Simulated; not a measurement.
# WS2: one candidate structure, part 2 of 3

Aim: relax WS2 from this start, structure listed in a database for this formula (R3m, No. 160), and see where it ends.

DFT r2SCAN, scalar-relativistic, plane waves, PAW. The steps go on from the part before.

### Step 3. The relaxation

input.yaml

```yaml
crystal:
  lattice:
    - [1.5924332554, 0.9193917687, 6.4898005779]
    - [-1.5924332554, 0.9193917687, 6.4898005779]
    - [0.0, -1.8387835373, 6.4898005779]
  atoms:
    - { symbol: W, position: [0.00066787, 0.00066787, 0.00066787] }
    - { symbol: S, position: [0.41411232, 0.41411232, 0.41411232] }
    - { symbol: S, position: [0.25391981, 0.25391981, 0.25391981] }
basis:
  ecutwfc: 500
kpoints:
  mp_grid: { grid: [12, 12, 12] }
hamiltonian:
  xc: r2scan
scf:
  occupations: { method: gaussian, width: 0.02 }
output:
  forces: true
  stress: true
  eigenvalues: true
relax:
  adjacent_minimum: "off"
  f_tol: 0.01
  max_steps: 80
  cell: { stress_tol: 0.05 }
```

Run with:

```sh
$ dft run input.yaml --threads 1 --pin off --max-ram 2560MiB --backend cpu --events-out ev --progress --plain --runs-dir out
```

Log:

```text
Warning: RAYON_NUM_THREADS=1 ignored (pool sized by the plan → 1); use --threads N
basis.fft_grid_basis auto: the FFT boxes are laid along the combinations [[1, 0, -1], [0, 1, -1], [0, 0, 1]] of the cell's own vectors, 3.185, 3.185 and 6.745 Å long. The dense box has 24×24×50 points. Along the cell's own vectors, as sized, it would have 50×50×50, 4.34 times as many. Of the 6 symmetry operations that the crystal satisfies within crystal.symmetry.tolerance (time reversal apart; of a slab, those that keep its plane) the dense box along the cell's own vectors carries 6, and the one as laid loses 4 of those. basis.fft_grid_basis: typed keeps the cell's own vectors: state it where this run's energies or levels are differenced outside the engine with another run's, or held beside a run that keeps those vectors.
Engine: dft, x86_64-unknown-linux-gnu
Pseudopotentials: kind: paw
Pseudopotential: W, paw, valence charge 14, recommended cutoff 500 eV (meta_gga), W.paw
Pseudopotential: S, paw, valence charge 6, recommended cutoff 500 eV (meta_gga), S.paw
Functional definition: r2SCAN
  parameter k0 = 0.174
  parameter k1 = 0.065
  parameter a1 = 4.9479
  exchange = r2scan_x(k0 = k0, k1 = k1, a1 = a1)
  correlation = r2scan_c
Crystal: 3 atoms, lattice volume = 57.009 Å³
Basis set: ecut = 500 eV, 1427 PW (Γ), FFT grids on a1−a3, a2−a3, a3, exchange–correlation on 96×96×200 points (64 copies of the dense FFT grid, shifted against one another)
Bands: 17, of which v1, the nominal top of the filled ones, is band 13 counted from 1 (12 counted from 0)
Symmetry: 6 space group operations
Space group: R3m (ITA 160), of the structure as read, at distance tolerance 3.8e-5 Å
k-points: 189 of 1728 (time reversal used)
Non-local potential: W, projectors of the file, l = 0: 3, l = 1: 2, l = 2: 2, l = 3: 1
Non-local potential: S, projectors of the file, l = 0: 2, l = 1: 2, l = 2: 2
PAW form: soft (Blöchl's): semilocal exchange-correlation on the pseudo side does not see the compensation charge
PAW frozen core: W, regenerated for the run's functional (the file was generated under x = pbe(κ = 0.804, μ = 0.2195149727645171), c = pbe(β = 0.06672455060314922))
PAW frozen core: S, regenerated for the run's functional (the file was generated under x = pbe(κ = 0.804, μ = 0.2195149727645171), c = pbe(β = 0.06672455060314922))
PAW one-centre angular grid: W, 590 points (default); XC on 160 Gauss nodes
PAW one-centre angular grid: S, 302 points (default); XC on 160 Gauss nodes
Initial density: superposition of atomic densities (neutral atoms: chi_scale 0, normalization atom), corrected by the library's trained network
Initial wavefunctions: pseudopotential atomic-orbital guess
Functional: x = r2scan, c = r2scan; τ floored in thin density (d = 2e-4 eV/Å³)
SCF iter   1: F=—  HF=-12211.579282 eV  |F-HF|=—  |Δ(HF+E_count)|=         —  Δρ=7.92e-3  dr2=2.88e-2  dr2_τ=8.28e-2  ethr=1.77e-3  ⟨swp⟩=6.1  Hψ=19394  notcnv=0
preconditioner: auto → none  [insulator: Δε(μ)=1.311 eV  Ē_g=9.188 eV  σ=0.020 eV  W_gap=1.00  n_scr=16 (ndim 8)  ℏωp=20.9 eV  f_vac=0.047  D(μ)=0.00/eV (n_scr^D=0)  ε∞_Penn≈6.2]
SCF iter   2: F=—  HF=-12211.656589 eV  |F-HF|=—  |Δ(HF+E_count)|=   7.73e-2  Δρ=6.85e-3  dr2=6.51e-2  dr2_τ=4.43e-3  ethr=1.11e-4  ⟨swp⟩=3.0  Hψ=7901  notcnv=0
SCF iter   3: F=—  HF=-12211.648168 eV  |F-HF|=—  |Δ(HF+E_count)|=   8.42e-3  Δρ=3.38e-3  dr2=4.78e-3  dr2_τ=3.96e-4  ethr=1.11e-4  ⟨swp⟩=3.0  Hψ=5734  notcnv=0
SCF iter   4: F=—  HF=-12211.649933 eV  |F-HF|=—  |Δ(HF+E_count)|=   1.76e-3  Δρ=1.16e-3  dr2=4.63e-4  dr2_τ=4.66e-5  ethr=1.84e-5  ⟨swp⟩=2.0  Hψ=5289  notcnv=0
SCF iter   5: F=—  HF=-12211.650264 eV  |F-HF|=—  |Δ(HF+E_count)|=   3.31e-4  Δρ=2.63e-4  dr2=1.08e-4  dr2_τ=4.51e-6  ethr=1.78e-6  ⟨swp⟩=2.3  Hψ=5137  notcnv=0
SCF iter   6: F=—  HF=-12211.650247 eV  |F-HF|=—  |Δ(HF+E_count)|=   1.67e-5  Δρ=1.20e-4  dr2=1.13e-5  dr2_τ=6.64e-7  ethr=4.14e-7  ⟨swp⟩=2.0  Hψ=4299  notcnv=0
SCF iter   7: F=—  HF=-12211.650245 eV  |F-HF|=—  |Δ(HF+E_count)|=   2.19e-6  Δρ=4.30e-5  dr2=4.72e-7  dr2_τ=3.38e-8  ethr=4.33e-8  ⟨swp⟩=2.0  Hψ=4636  notcnv=0
SCF iter   8: F=-12211.650246 eV  HF=-12211.650246 eV  |F-HF|=2.59e-8  |Δ(HF+E_count)|=   5.85e-7  Δρ=1.15e-5  dr2=4.28e-8  dr2_τ=2.65e-9  ethr=3.85e-10  ⟨swp⟩=7.6  Hψ=16937  notcnv=0
SCF 1 converged in 8 iterations: F = -12211.650246 eV  dr2 = 4.28e-8
relax step   1: F+E_penalty+E_count = -12211.65024588 eV  Δ(F+E_penalty+E_count) = +0.000e0 eV  max|allowed force component| = 3.615e-2 eV/Å  Δτ_max = 0.0000 Å  P = -0.226 GPa  Ω = 57.009 Å³  (8 SCF iters, dr2 threshold 1.00e-7 eV, accepted)
Crystal: 3 atoms, lattice volume = 57.126 Å³
Initial density: handed on by an earlier stage of this run
Initial wavefunctions: those handed on with the density
iter 1 solved again at ethr=7.47e-7 eV; its pass at ethr=3.10e-3 eV (dr2=1.94e-4 eV) is discarded
SCF iter   1: F=—  HF=-12211.649756 eV  |F-HF|=—  |Δ(HF+E_count)|=         —  Δρ=6.20e-4  dr2=2.02e-4  dr2_τ=8.67e-4  ethr=7.47e-7  ⟨swp⟩=3.3  Hψ=21487  notcnv=0
preconditioner: auto → none  [insulator: Δε(μ)=1.348 eV  Ē_g=9.233 eV  σ=0.020 eV  W_gap=1.00  n_scr=16 (ndim 8)  ℏωp=20.8 eV  f_vac=0.051  D(μ)=0.00/eV (n_scr^D=0)  ε∞_Penn≈6.1]
SCF iter   2: F=—  HF=-12211.650536 eV  |F-HF|=—  |Δ(HF+E_count)|=   7.80e-4  Δρ=3.93e-4  dr2=1.76e-4  dr2_τ=1.43e-5  ethr=7.47e-7  ⟨swp⟩=2.0  Hψ=5936  notcnv=0
SCF iter   3: F=—  HF=-12211.650522 eV  |F-HF|=—  |Δ(HF+E_count)|=   1.42e-5  Δρ=2.86e-4  dr2=6.62e-5  dr2_τ=3.54e-6  ethr=6.77e-7  ⟨swp⟩=2.0  Hψ=4394  notcnv=0
SCF iter   4: F=—  HF=-12211.650519 eV  |F-HF|=—  |Δ(HF+E_count)|=   2.41e-6  Δρ=1.28e-4  dr2=6.82e-6  dr2_τ=3.81e-7  ethr=2.55e-7  ⟨swp⟩=1.2  Hψ=3331  notcnv=0
SCF iter   5: F=—  HF=-12211.650521 eV  |F-HF|=—  |Δ(HF+E_count)|=   1.51e-6  Δρ=3.64e-5  dr2=5.30e-7  dr2_τ=2.10e-8  ethr=2.62e-8  ⟨swp⟩=2.9  Hψ=5214  notcnv=0
SCF iter   6: F=-12211.650521 eV  HF=-12211.650521 eV  |F-HF|=1.12e-7  |Δ(HF+E_count)|=   1.55e-7  Δρ=1.14e-5  dr2=1.51e-7  dr2_τ=5.28e-9  ethr=8.04e-10  ⟨swp⟩=6.6  Hψ=15646  notcnv=0
SCF 2 converged in 6 iterations: F = -12211.650521 eV  dr2 = 1.51e-7
relax step   2: F+E_penalty+E_count = -12211.65052065 eV  Δ(F+E_penalty+E_count) = -2.748e-4 eV  max|allowed force component| = 9.806e-3 eV/Å  Δτ_max = 0.0076 Å  P = +0.181 GPa  Ω = 57.126 Å³  energy of the carried Pulay correction = -3.023e-5 eV  (6 SCF iters, dr2 threshold 2.09e-7 eV, accepted)
Crystal: 3 atoms, lattice volume = 57.411 Å³
Basis set: ecut = 500 eV, 1433 PW (Γ), FFT grids on a1−a3, a2−a3, a3, exchange–correlation on 96×96×200 points (64 copies of the dense FFT grid, shifted against one another)
iter 1 solved again at ethr=9.02e-7 eV; its pass at ethr=3.10e-3 eV (dr2=2.35e-4 eV) is discarded
SCF iter   1: F=—  HF=-12211.649630 eV  |F-HF|=—  |Δ(HF+E_count)|=         —  Δρ=5.12e-4  dr2=2.17e-4  dr2_τ=8.43e-4  ethr=9.02e-7  ⟨swp⟩=2.7  Hψ=20289  notcnv=0
preconditioner: auto → none  [insulator: Δε(μ)=1.351 eV  Ē_g=9.231 eV  σ=0.020 eV  W_gap=1.00  n_scr=16 (ndim 8)  ℏωp=20.8 eV  f_vac=0.056  D(μ)=0.00/eV (n_scr^D=0)  ε∞_Penn≈6.1]
SCF iter   2: F=—  HF=-12211.650611 eV  |F-HF|=—  |Δ(HF+E_count)|=   9.81e-4  Δρ=5.85e-4  dr2=5.69e-4  dr2_τ=2.12e-5  ethr=8.36e-7  ⟨swp⟩=2.7  Hψ=6790  notcnv=0  recentre
SCF iter   3: F=—  HF=-12211.650525 eV  |F-HF|=—  |Δ(HF+E_count)|=   8.56e-5  Δρ=3.35e-4  dr2=4.13e-5  dr2_τ=1.94e-6  ethr=8.36e-7  ⟨swp⟩=2.0  Hψ=4526  notcnv=0
SCF iter   4: F=—  HF=-12211.650534 eV  |F-HF|=—  |Δ(HF+E_count)|=   8.98e-6  Δρ=1.26e-4  dr2=2.43e-5  dr2_τ=1.20e-6  ethr=1.59e-7  ⟨swp⟩=2.2  Hψ=4698  notcnv=0
SCF iter   5: F=—  HF=-12211.650532 eV  |F-HF|=—  |Δ(HF+E_count)|=   2.36e-6  Δρ=3.03e-5  dr2=2.47e-7  dr2_τ=4.74e-8  ethr=9.36e-8  ⟨swp⟩=2.3  Hψ=4128  notcnv=0
SCF iter   6: F=-12211.650532 eV  HF=-12211.650532 eV  |F-HF|=1.84e-8  |Δ(HF+E_count)|=   1.46e-7  Δρ=8.43e-6  dr2=4.30e-8  dr2_τ=1.21e-9  ethr=3.32e-10  ⟨swp⟩=6.7  Hψ=16140  notcnv=0
SCF 3 converged in 6 iterations: F = -12211.650532 eV  dr2 = 4.30e-8
relax step   3: F+E_penalty+E_count = -12211.65053177 eV  Δ(F+E_penalty+E_count) = -1.112e-5 eV  max|allowed force component| = 2.588e-2 eV/Å  Δτ_max = 0.0070 Å  P = +0.086 GPa  Ω = 57.411 Å³  energy of the carried Pulay correction = -1.040e-4 eV  (6 SCF iters, dr2 threshold 8.64e-8 eV, accepted)
Crystal: 3 atoms, lattice volume = 57.572 Å³
Basis set: ecut = 500 eV, 1445 PW (Γ), FFT grids on a1−a3, a2−a3, a3, exchange–correlation on 96×96×200 points (64 copies of the dense FFT grid, shifted against one another)
iter 1 solved again at ethr=2.87e-7 eV; its pass at ethr=3.10e-3 eV (dr2=7.47e-5 eV) is discarded
SCF iter   1: F=—  HF=-12211.649977 eV  |F-HF|=—  |Δ(HF+E_count)|=         —  Δρ=3.45e-4  dr2=8.78e-5  dr2_τ=4.28e-4  ethr=2.87e-7  ⟨swp⟩=3.2  Hψ=21748  notcnv=0
preconditioner: auto → none  [insulator: Δε(μ)=1.398 eV  Ē_g=9.217 eV  σ=0.020 eV  W_gap=1.00  n_scr=16 (ndim 8)  ℏωp=20.8 eV  f_vac=0.058  D(μ)=0.00/eV (n_scr^D=0)  ε∞_Penn≈6.1]
SCF iter   2: F=—  HF=-12211.650376 eV  |F-HF|=—  |Δ(HF+E_count)|=   3.99e-4  Δρ=3.43e-4  dr2=2.07e-4  dr2_τ=1.14e-5  ethr=2.87e-7  ⟨swp⟩=2.9  Hψ=6460  notcnv=0  recentre
SCF iter   3: F=—  HF=-12211.650344 eV  |F-HF|=—  |Δ(HF+E_count)|=   3.20e-5  Δρ=1.78e-4  dr2=1.39e-5  dr2_τ=6.74e-7  ethr=2.87e-7  ⟨swp⟩=2.0  Hψ=4545  notcnv=0
SCF iter   4: F=—  HF=-12211.650346 eV  |F-HF|=—  |Δ(HF+E_count)|=   2.18e-6  Δρ=7.74e-5  dr2=4.46e-6  dr2_τ=5.40e-7  ethr=5.35e-8  ⟨swp⟩=2.2  Hψ=4709  notcnv=0
SCF iter   5: F=—  HF=-12211.650346 eV  |F-HF|=—  |Δ(HF+E_count)|=   4.74e-9  Δρ=2.26e-5  dr2=2.45e-7  dr2_τ=1.09e-8  ethr=1.71e-8  ⟨swp⟩=2.6  Hψ=4056  notcnv=0
SCF iter   6: F=-12211.650346 eV  HF=-12211.650346 eV  |F-HF|=3.59e-9  |Δ(HF+E_count)|=   5.14e-8  Δρ=4.68e-6  dr2=6.38e-9  dr2_τ=6.39e-10  ethr=5.73e-10  ⟨swp⟩=6.0  Hψ=13689  notcnv=0
SCF 4 converged in 6 iterations: F = -12211.650346 eV  dr2 = 6.38e-9
relax step   4: F+E_penalty+E_count = -12211.65034634 eV  Δ(F+E_penalty+E_count) = +1.854e-4 eV  max|allowed force component| = 6.181e-2 eV/Å  Δτ_max = 0.0011 Å  P = -0.267 GPa  Ω = 57.572 Å³  energy of the carried Pulay correction = -1.454e-4 eV  (6 SCF iters, dr2 threshold 1.49e-7 eV, rejected (line search))
Crystal: 3 atoms, lattice volume = 57.485 Å³
iter 1 solved again at ethr=1.17e-7 eV; its pass at ethr=3.10e-3 eV (dr2=3.05e-5 eV) is discarded
SCF iter   1: F=—  HF=-12211.650463 eV  |F-HF|=—  |Δ(HF+E_count)|=         —  Δρ=2.07e-4  dr2=3.72e-5  dr2_τ=1.25e-4  ethr=1.17e-7  ⟨swp⟩=3.0  Hψ=21287  notcnv=0
preconditioner: auto → none  [insulator: Δε(μ)=1.372 eV  Ē_g=9.228 eV  σ=0.020 eV  W_gap=1.00  n_scr=16 (ndim 8)  ℏωp=20.8 eV  f_vac=0.056  D(μ)=0.00/eV (n_scr^D=0)  ε∞_Penn≈6.1]
SCF iter   2: F=—  HF=-12211.650575 eV  |F-HF|=—  |Δ(HF+E_count)|=   1.11e-4  Δρ=2.20e-4  dr2=9.27e-5  dr2_τ=5.44e-6  ethr=1.17e-7  ⟨swp⟩=2.6  Hψ=5906  notcnv=0  recentre
SCF iter   3: F=—  HF=-12211.650560 eV  |F-HF|=—  |Δ(HF+E_count)|=   1.48e-5  Δρ=7.59e-5  dr2=2.54e-6  dr2_τ=2.08e-7  ethr=1.17e-7  ⟨swp⟩=2.0  Hψ=4523  notcnv=0
SCF iter   4: F=—  HF=-12211.650560 eV  |F-HF|=—  |Δ(HF+E_count)|=   4.04e-7  Δρ=2.93e-5  dr2=4.50e-7  dr2_τ=7.53e-8  ethr=9.77e-9  ⟨swp⟩=2.0  Hψ=4831  notcnv=0
SCF iter   5: F=—  HF=-12211.650560 eV  |F-HF|=—  |Δ(HF+E_count)|=   6.06e-8  Δρ=8.89e-6  dr2=2.02e-8  dr2_τ=1.68e-9  ethr=1.73e-9  ⟨swp⟩=3.0  Hψ=4696  notcnv=0
SCF iter   6: F=—  HF=-12211.650560 eV  |F-HF|=—  |Δ(HF+E_count)|=   1.53e-8  Δρ=2.30e-6  dr2=2.93e-9  dr2_τ=1.72e-10  ethr=7.77e-11  ⟨swp⟩=2.1  Hψ=4686  notcnv=0
SCF iter   7: F=—  HF=-12211.650560 eV  |F-HF|=—  |Δ(HF+E_count)|=   1.34e-9  Δρ=8.95e-7  dr2=1.69e-9  dr2_τ=4.71e-11  ethr=1.13e-11  ⟨swp⟩=2.1  Hψ=5088  notcnv=0
SCF iter   8: F=—  HF=-12211.650560 eV  |F-HF|=—  |Δ(HF+E_count)|=  2.87e-10  Δρ=4.03e-7  dr2=1.14e-10  dr2_τ=4.31e-12  ethr=6.49e-12  ⟨swp⟩=2.3  Hψ=4300  notcnv=0
SCF iter   9: F=-12211.650560 eV  HF=-12211.650560 eV  |F-HF|=1.82e-12  |Δ(HF+E_count)|=  2.36e-11  Δρ=7.58e-8  dr2=5.40e-12  dr2_τ=2.52e-13  ethr=1.00e-12  ⟨swp⟩=7.5  Hψ=16990  notcnv=0
SCF 5 converged in 9 iterations: F = -12211.650560 eV  dr2 = 5.40e-12
relax step   5: F+E_penalty+E_count = -12211.65055966 eV  Δ(F+E_penalty+E_count) = -2.789e-5 eV  max|allowed force component| = 3.581e-4 eV/Å  Δτ_max = 0.0013 Å  P = -0.001 GPa  Ω = 57.485 Å³  energy of the carried Pulay correction = -1.230e-4 eV  (9 SCF iters, accepted)
Initial wavefunctions: pseudopotential atomic-orbital guess (no wavefunctions were taken with the density)
iter 1 solved again at ethr=5.76e-7 eV; its pass at ethr=3.10e-3 eV (dr2=1.50e-4 eV) is discarded
SCF iter   1: F=—  HF=-12211.650682 eV  |F-HF|=—  |Δ(HF+E_count)|=         —  Δρ=2.64e-5  dr2=3.30e-8  dr2_τ=3.66e-7  ethr=5.76e-7  ⟨swp⟩=3.0  Hψ=28233  notcnv=0
eigensolver tolerance schedule: the retry pair's looser diagonalisation over-reported the residual by 4529.88 of it (diagonalisation noise at 5.30 of the residual, at the tolerance the schedule requests for it); recorded, not acted on — ethr = c·dr2/N_el stays at c = 1.0e-1
preconditioner: auto → none  [insulator: Δε(μ)=1.370 eV  Ē_g=9.229 eV  σ=0.020 eV  W_gap=1.00  n_scr=16 (ndim 8)  ℏωp=20.8 eV  f_vac=0.056  D(μ)=0.00/eV (n_scr^D=0)  ε∞_Penn≈6.1]
SCF iter   2: F=—  HF=-12211.650684 eV  |F-HF|=—  |Δ(HF+E_count)|=   2.15e-6  Δρ=1.30e-5  dr2=7.89e-9  dr2_τ=2.37e-8  ethr=1.27e-10  ⟨swp⟩=3.8  Hψ=7744  notcnv=0
SCF iter   3: F=—  HF=-12211.650684 eV  |F-HF|=—  |Δ(HF+E_count)|=   2.12e-7  Δρ=1.68e-6  dr2=2.40e-9  dr2_τ=5.40e-10  ethr=3.03e-11  ⟨swp⟩=2.0  Hψ=5265  notcnv=0
SCF iter   4: F=—  HF=-12211.650684 eV  |F-HF|=—  |Δ(HF+E_count)|=  8.29e-10  Δρ=1.01e-6  dr2=1.77e-9  dr2_τ=8.52e-11  ethr=9.24e-12  ⟨swp⟩=2.0  Hψ=4583  notcnv=0
SCF iter   5: F=—  HF=-12211.650684 eV  |F-HF|=—  |Δ(HF+E_count)|=  1.67e-10  Δρ=3.79e-7  dr2=1.06e-10  dr2_τ=1.20e-11  ethr=6.82e-12  ⟨swp⟩=2.2  Hψ=3830  notcnv=0
SCF iter   6: F=—  HF=-12211.650684 eV  |F-HF|=—  |Δ(HF+E_count)|=  2.18e-11  Δρ=1.86e-7  dr2=4.12e-11  dr2_τ=2.26e-12  ethr=1.00e-12  ⟨swp⟩=7.5  Hψ=17338  notcnv=0
SCF iter   7: F=-12211.650684 eV  HF=-12211.650684 eV  |F-HF|=7.28e-12  |Δ(HF+E_count)|=  1.09e-11  Δρ=4.70e-8  dr2=5.55e-13  dr2_τ=1.71e-13  ethr=1.00e-12  ⟨swp⟩=7.0  Hψ=15938  notcnv=0
SCF 6 converged in 7 iterations: F = -12211.650684 eV  dr2 = 5.55e-13
relax step   6: F+E_penalty+E_count = -12211.65068408 eV  Δ(F+E_penalty+E_count) = -1.244e-4 eV  max|allowed force component| = 3.841e-4 eV/Å  Δτ_max = 0.0000 Å  P = +0.000 GPa  Ω = 57.485 Å³  stress off target by 1.67e-3 GPa  SCF on the basis re-selected at this cell (its energy is not comparable with the rows above)  (7 SCF iters)
basis re-selected at this cell: Δ(F+E_penalty+E_count) = -1.244e-4 eV, ΔP = +0.001 GPa vs the last step (what re-selecting the basis moved, of the pressure what is left beyond the Pulay correction that the steps carried, after the strain that the cell walked since its last selection, with what the two solves' SCF thresholds leave and, on support functions, any second-order correction that the steps lacked; it is no measure of the basis error at this ecutwfc). This SCF's stress stands 1.67e-3 GPa from its target on what of the cell is left free (relax.cell.stress_tol is 5.00e-2 GPa) and its largest allowed force component is 3.84e-4 eV/Å (relax.f_tol is 1.00e-2 eV/Å): within both
SCF converged after 7 iterations
Free energy (F): -12211.650684 eV
Harris-Foulkes:  -12211.650684 eV  (|F-HF|=7.28e-12)
Internal energy: -12211.650684 eV  (E = F + TS)
E sigma→0 (E₀):  -12211.650684 eV
Fermi energy:    10.890292 eV
--- Per-component energies (eV) ---
  E_band       = -239.056669
  E_kinetic    = 666.298310
  E_local      = -2042.908709  (includes V_loc(G=0)·N_el)
  E_nonlocal   = 57.735693
  E_hartree    = 825.453319
  E_xc         = -433.184260
  E_vxc        = -449.822517  (∫ρ·V_xc dr)
  E_paw        = -9812.181424  (= ΣΔE_a)
  E_vpaw       = -143.572828  (= ΣTr[D̂ρ^β])
  E_aug_tail   = -0.000049  (compensation charges beyond the density's cutoff)
  E_vtau       = 22.306765  (kinetic-family band-sum trace: ∫τ·v_τ [+ j·A + Jᵃ·Aᵃ] dr)
  E_ewald      = -1472.056083
  E_core_change = -0.807482  (= ΣΔE_core)
  E_smearing   = -0.000000  (= −TS)
  E_closure    = 0.000000  (closes the sum)
  Σ components = -12211.650684   (vs F -12211.650684, Δ=0.00e0)
--- Forces (eV/Å), atoms counted from 1 ---
  atom   1  W      0.00000000    -0.00000000    -0.00018492
  atom   2  S     -0.00000000    -0.00000000    -0.00020385
  atom   3  S      0.00000000     0.00000000     0.00038180
  max |Σ_I F_I| component: 6.96e-6 eV/Å
--- Stress (GPa, compression-positive) ---
       -0.000506       0.000000       0.000000
        0.000000      -0.000506       0.000000
        0.000000       0.000000       0.001666
  P = ⅓ Tr σ = 0.0002 GPa (0.002 kbar)
--- Band table (eV; the first three rows and the last of 189) ---
  k-point 0: bands = ["-66.2109", "-29.8458", "-29.6900", "-29.6900", "-5.8738", "-3.9792", "2.7471", "6.6125", "6.6125", "7.8885", "7.8885", "8.2968", "9.2904", "12.7302", "12.7302", "12.9424", "12.9424"]
  k-point 1: bands = ["-66.2096", "-29.8413", "-29.7145", "-29.6957", "-5.7539", "-3.9416", "2.8923", "6.3132", "6.7285", "7.3444", "7.7032", "8.5748", "9.2930", "12.5942", "12.6957", "12.8351", "12.9521"]
  k-point 2: bands = ["-66.2062", "-29.8289", "-29.7809", "-29.7111", "-5.4125", "-3.8346", "3.2862", "5.6145", "6.5572", "7.0487", "7.2689", "8.5601", "9.1659", "12.0460", "12.6110", "12.8558", "13.4498"]
  k-point 188: bands = ["-66.2109", "-29.8458", "-29.6900", "-29.6900", "-5.7752", "-4.1768", "3.3551", "6.6057", "6.6057", "6.7536", "7.9027", "7.9027", "10.2055", "12.7720", "12.7720", "12.8800", "12.8800"]
--- Relaxed structure (5 steps of the walk, 4 accepted, 1 SCFs on fresh bases) ---
  F+E_penalty+E_count = -12211.65068408 eV   max|allowed force component| = 3.841e-4 eV/Å   (the final SCF, on the basis selected at the relaxed cell)
  cell:  # Å, volume = 57.4854 Å³
    - [1.5911140371764656, 0.9186301176920584, 6.554868484815223]
    - [-1.5911140371764656, 0.9186301176920584, 6.554868484815223]
    - [2.2654052174344132e-18, -1.8372602353336158, 6.5548684848223004]
  atoms:
    - { symbol: W, position: [0.0006743854242235815, 0.0006743854242235815, 0.0006743854242235814] }
    - { symbol: S, position: [0.41329853630304286, 0.41329853630304286, 0.41329853630304286] }
    - { symbol: S, position: [0.25472707827273366, 0.25472707827273366, 0.2547270782727336] }
```

Wall time 1.8 min (1 thread of Intel Xeon 6975P-C (Granite Rapids), shared host); peak memory 0.68 GiB.

The steps of the relaxation:

| step | energy from step 1 (eV/cell) | largest force component (eV/Å) | pressure (GPa) | volume (Å³) |
| --- | --- | --- | --- | --- |
| 1 | 0.0000 | 0.0361 | -0.23 | 57.01 |
| 2 | -0.0003 | 0.0098 | 0.18 | 57.13 |
| 3 | -0.0003 | 0.0259 | 0.09 | 57.41 |
| 4 | -0.0001 | 0.0618 | -0.27 | 57.57 |
| 5 | -0.0003 | 0.0004 | 0.00 | 57.49 |
| 6 | -0.0004 | 0.0004 | 0.00 | 57.49 |

Step 1 is the start. Step 6 repeats the geometry before it on a plane-wave basis chosen anew for that cell, so its energy need not be comparable with the rows above. Step 4 was tried and not accepted.

Lengths and angles in the start's conventional setting:

|  | before | after | change |
| --- | --- | --- | --- |
| a (Å) | 3.185 | 3.182 | -0.1 % |
| b (Å) | 3.185 | 3.182 | -0.1 % |
| c (Å) | 19.469 | 19.665 | +1.0 % |
| volume (Å³/atom) | 19.00 | 19.16 | +0.8 % |
| shortest distance (Å) | 2.411 | 2.410 | -0.1 % |
| space group (0.01 Å) | R3m | R3m | same |

Forces and stress were held to the start's 6 operations: a distortion of lower symmetry was not tested.

[end of part 2 of 3]
